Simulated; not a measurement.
# CH₉AsBGaSi: single points with varied inputs, part 2 of 2

Gaussian basis; the settings change from run to run.

## (9) r2SCANh/pcseg-2

Options: charge -1, multiplicity 2, a grid of angular degree 47, D3(BJ) with three-body dispersion, the search for lower states set to off.

Contents of in.yaml:

```yaml
crystal:
  periodic: [false, false, false]
  atoms:
    - {symbol: C, position_ang: [-0.954058, 1.440570, 1.273917]}
    - {symbol: Si, position_ang: [-0.734418, -0.405885, 1.126530]}
    - {symbol: Ga, position_ang: [1.563988, -0.557245, -0.298510]}
    - {symbol: B, position_ang: [-0.489223, -1.396930, -0.433907]}
    - {symbol: As, position_ang: [-0.448203, -0.544504, -2.299437]}
    - {symbol: H, position_ang: [-1.974218, 1.664344, 1.599568]}
    - {symbol: H, position_ang: [-0.267716, 1.861959, 2.011179]}
    - {symbol: H, position_ang: [-0.783450, 1.933274, 0.315597]}
    - {symbol: H, position_ang: [-0.739923, -1.051939, 2.467463]}
    - {symbol: H, position_ang: [1.957722, 0.958153, -0.179466]}
    - {symbol: H, position_ang: [2.602899, -1.676511, -0.634106]}
    - {symbol: H, position_ang: [-0.385778, -2.585810, -0.407854]}
    - {symbol: H, position_ang: [-0.418282, 0.934574, -1.942046]}
    - {symbol: H, position_ang: [1.070648, -0.574051, -2.598930]}
basis:
  gaussian: {orbitals: pcseg-2, final_grid: {core_spheres: 20, valence_spheres: 16, degree: 47}}
total_charge: -1
magnetization: {spin_polarized: true, initial_magnetization: 1}
hamiltonian: {xc: {name: r2SCANh}, dispersion: d3bjatm}
scf: {lower_state_search: off}
output: {forces: true}
```

Launch:

```
dft run in.yaml --threads 2 --pin off --events-out ev --progress --plain --max-ram 32768MiB --backend cuda --devices 0, --max-vram 18GiB
```

The log of the run (excerpt; [...] marks lines left out):

```text
Functional definition: r2SCANh
  name "r2SCANh"
  cite "Bursch, Neugebauer, Ehlert & Grimme, J. Chem. Phys. 156, 134105 (2022) doi:10.1063/5.0086040"
  cite "Furness, Kaplan, Ning, Perdew & Sun, J. Phys. Chem. Lett. 11, 8208 (2020) doi:10.1021/acs.jpclett.0c02405"
  cite "Furness, Kaplan, Ning, Perdew & Sun, J. Phys. Chem. Lett. 11, 9248 (2020) doi:10.1021/acs.jpclett.0c03077"
  parent r2scan
[...]
1808 factors; their error is unknown
[...]
mean field -122956.77245502 eV, -4518.5780446282 hartree, gradient 3.4e-6 eV, S^2 0.758641; 0 other end points of the search recorded, 0 dependent functions left out
[...]
reference -122956.77247924 eV, -4518.5780455182 hartree; 50, 49 occupied and 256, 257 virtual orbitals, 1808 factors
Total energy: -122956.90205939 eV, -4518.5828075009 hartree
Atom 0 at    -0.954058     1.440570     1.273917 Å, force    -0.300808     0.387686     0.177765 eV/Å
[...]
Atom 6 at    -0.267716     1.861959     2.011179 Å, force    -0.045080    -0.017540    -0.116931 eV/Å
Atom 7 at    -0.783450     1.933274     0.315597 Å, force     0.023286    -0.033699     0.066341 eV/Å
Atom 8 at    -0.739923    -1.051939     2.467463 Å, force    -0.206828     0.023187     0.082778 eV/Å
Atom 9 at     1.957722     0.958153    -0.179466 Å, force     0.020424     0.022119    -0.255145 eV/Å
Atom 10 at     2.602899    -1.676511    -0.634106 Å, force     0.249642     0.004198     0.111111 eV/Å
Atom 11 at    -0.385778    -2.585810    -0.407854 Å, force    -0.091313    -0.083476    -0.084939 eV/Å
Atom 12 at    -0.418282     0.934574    -1.942046 Å, force     0.018062    -0.039021    -0.000867 eV/Å
Atom 13 at     1.070648    -0.574051    -2.598930 Å, force    -0.055767     0.145610    -0.305970 eV/Å
Dipole moment:    -0.202240     0.417186    -0.363193 e Å
Checks for a lower state left out: stability, starts, cluster_reference, orbital_swaps, neighbouring_geometries, increment
```

It took 11 s on 1 × H100 (card shared with other runs) with 2 threads of AMD EPYC 7R13, shared host; peak host memory 1.1 GiB.

Largest force 1.418 eV/Å, ⟨S²⟩ 0.759.

## (10) revPBE/STO-3G

Options: D3(BJ) dispersion.

Changes to in.yaml since step 9:

```diff
@@ -18,7 +18,4 @@
 basis:
-  gaussian: {orbitals: pcseg-2, final_grid: {core_spheres: 20, valence_spheres: 16, degree: 47}}
-total_charge: -1
-magnetization: {spin_polarized: true, initial_magnetization: 1}
-hamiltonian: {xc: {name: r2SCANh}, dispersion: d3bjatm}
-scf: {lower_state_search: off}
+  gaussian: {orbitals: STO-3G}
+hamiltonian: {xc: {name: revPBE}, dispersion: d3bj}
 output: {forces: true}
```

Launch:

```
dft run in.yaml --threads 2 --pin off --events-out ev --progress --plain --max-ram 32768MiB --backend cpu
```

The log of the run (excerpt; [...] marks lines left out):

```text
Functional definition: revPBE
  name "revPBE"
  cite "Zhang & Yang, Phys. Rev. Lett. 80, 890 (1998) doi:10.1103/PhysRevLett.80.890"
  cite "Perdew, Burke & Ernzerhof, Phys. Rev. Lett. 77, 3865 (1996) doi:10.1103/PhysRevLett.77.3865"
[...]
723 factors; integrals over basis functions are off by at most 1.0e-4 eV
[...]
mean field -121529.70384379 eV, -4466.1342404672 hartree, gradient 1.3e-5 eV, S^2 0.000000; 4 other end points of the search recorded, 0 dependent functions left out
[...]
reference -121529.70387716 eV, -4466.1342416938 hartree; 49, 49 occupied and 15, 15 virtual orbitals, 723 factors
Total energy: -121530.63901505 eV, -4466.1686073772 hartree
Atom 0 at    -0.954058     1.440570     1.273917 Å, force    -0.312748    -0.238988     0.000607 eV/Å
Atom 1 at    -0.734418    -0.405885     1.126530 Å, force     1.290982    -0.406729     0.186784 eV/Å
[...]
Atom 4 at    -0.448203    -0.544504    -2.299437 Å, force     0.895903     0.736206     0.841044 eV/Å
Atom 5 at    -1.974218     1.664344     1.599568 Å, force    -0.444529     0.262693     0.145279 eV/Å
Atom 6 at    -0.267716     1.861959     2.011179 Å, force     0.315574     0.220366     0.313689 eV/Å
Atom 7 at    -0.783450     1.933274     0.315597 Å, force     0.066565     0.280815    -0.404999 eV/Å
Atom 8 at    -0.739923    -1.051939     2.467463 Å, force     0.092976     0.289801    -0.505659 eV/Å
Atom 9 at     1.957722     0.958153    -0.179466 Å, force    -0.710336    -2.697100    -0.462900 eV/Å
Atom 10 at     2.602899    -1.676511    -0.634106 Å, force    -2.030635     2.123205     0.464709 eV/Å
Atom 11 at    -0.385778    -2.585810    -0.407854 Å, force    -0.542648     0.574297    -0.060280 eV/Å
Atom 12 at    -0.418282     0.934574    -1.942046 Å, force    -0.030669    -0.755552    -0.205589 eV/Å
Atom 13 at     1.070648    -0.574051    -2.598930 Å, force    -0.577668     0.034955     0.064500 eV/Å
Dipole moment:    -0.284136     0.385320    -0.016735 e Å
```

Wall time 2.9 s (2 threads of AMD EPYC 7R13, shared host).

Largest force 2.974 eV/Å, dipole 2.30 D.

## (11) All runs side by side

```
               level  charge  multiplicity  geometry  functions  energy (eV)   time
     r2SCANh/cc-pVTZ      -1             2   relaxed        306  -122957.090   34 s
      SPW92/def2-SVP       1             2   relaxed        155  -123660.531  7.5 s
         B97/pcseg-2       0             1   relaxed        306  -122952.930    6 s
         B3LYP/6-31G       0             1    scaled        107  -122938.280  2.5 s
     r2SCAN50/STO-3G       1             2    shaken         64  -121536.994   33 s
r2SCAN0/x2c-TZVPPall       0             1   relaxed        326  -124164.854  7.5 s
   B3LYP5/cc-pVTZ-DK       0             3   relaxed        306  -124160.341   15 s
     r2SCANh/pcseg-2      -1             2   relaxed        306  -122956.902   11 s
       revPBE/STO-3G       0             1   relaxed         64  -121530.639  2.9 s
```

## (12) Summary of results

This closing draws on all 2 parts.

```
                                         quantity                  value
                                             runs                      9
                                         quickest     B3LYP/6-31G, 2.5 s
                                          slowest  r2SCANh/cc-pVTZ, 34 s
spread of total energies, same state and geometry              2634.2 eV
```

What this shows: Run time spans a factor of 14, from B3LYP/6-31G to r2SCANh/cc-pVTZ. The jobs differ in tasks and options as well as level. The totals spread over 2634 eV; they can't be compared across methods or bases. Some of these runs are scalar-relativistic and others not, which shifts the totals of all-electron atoms past neon by eV; core potentials, where a basis has them, take the core out of the total altogether. At the PBE0-D4/def2-TZVP geometry and in the same state, runs without warnings or point charges leave forces up to 2.97 eV/Å (revPBE/STO-3G).
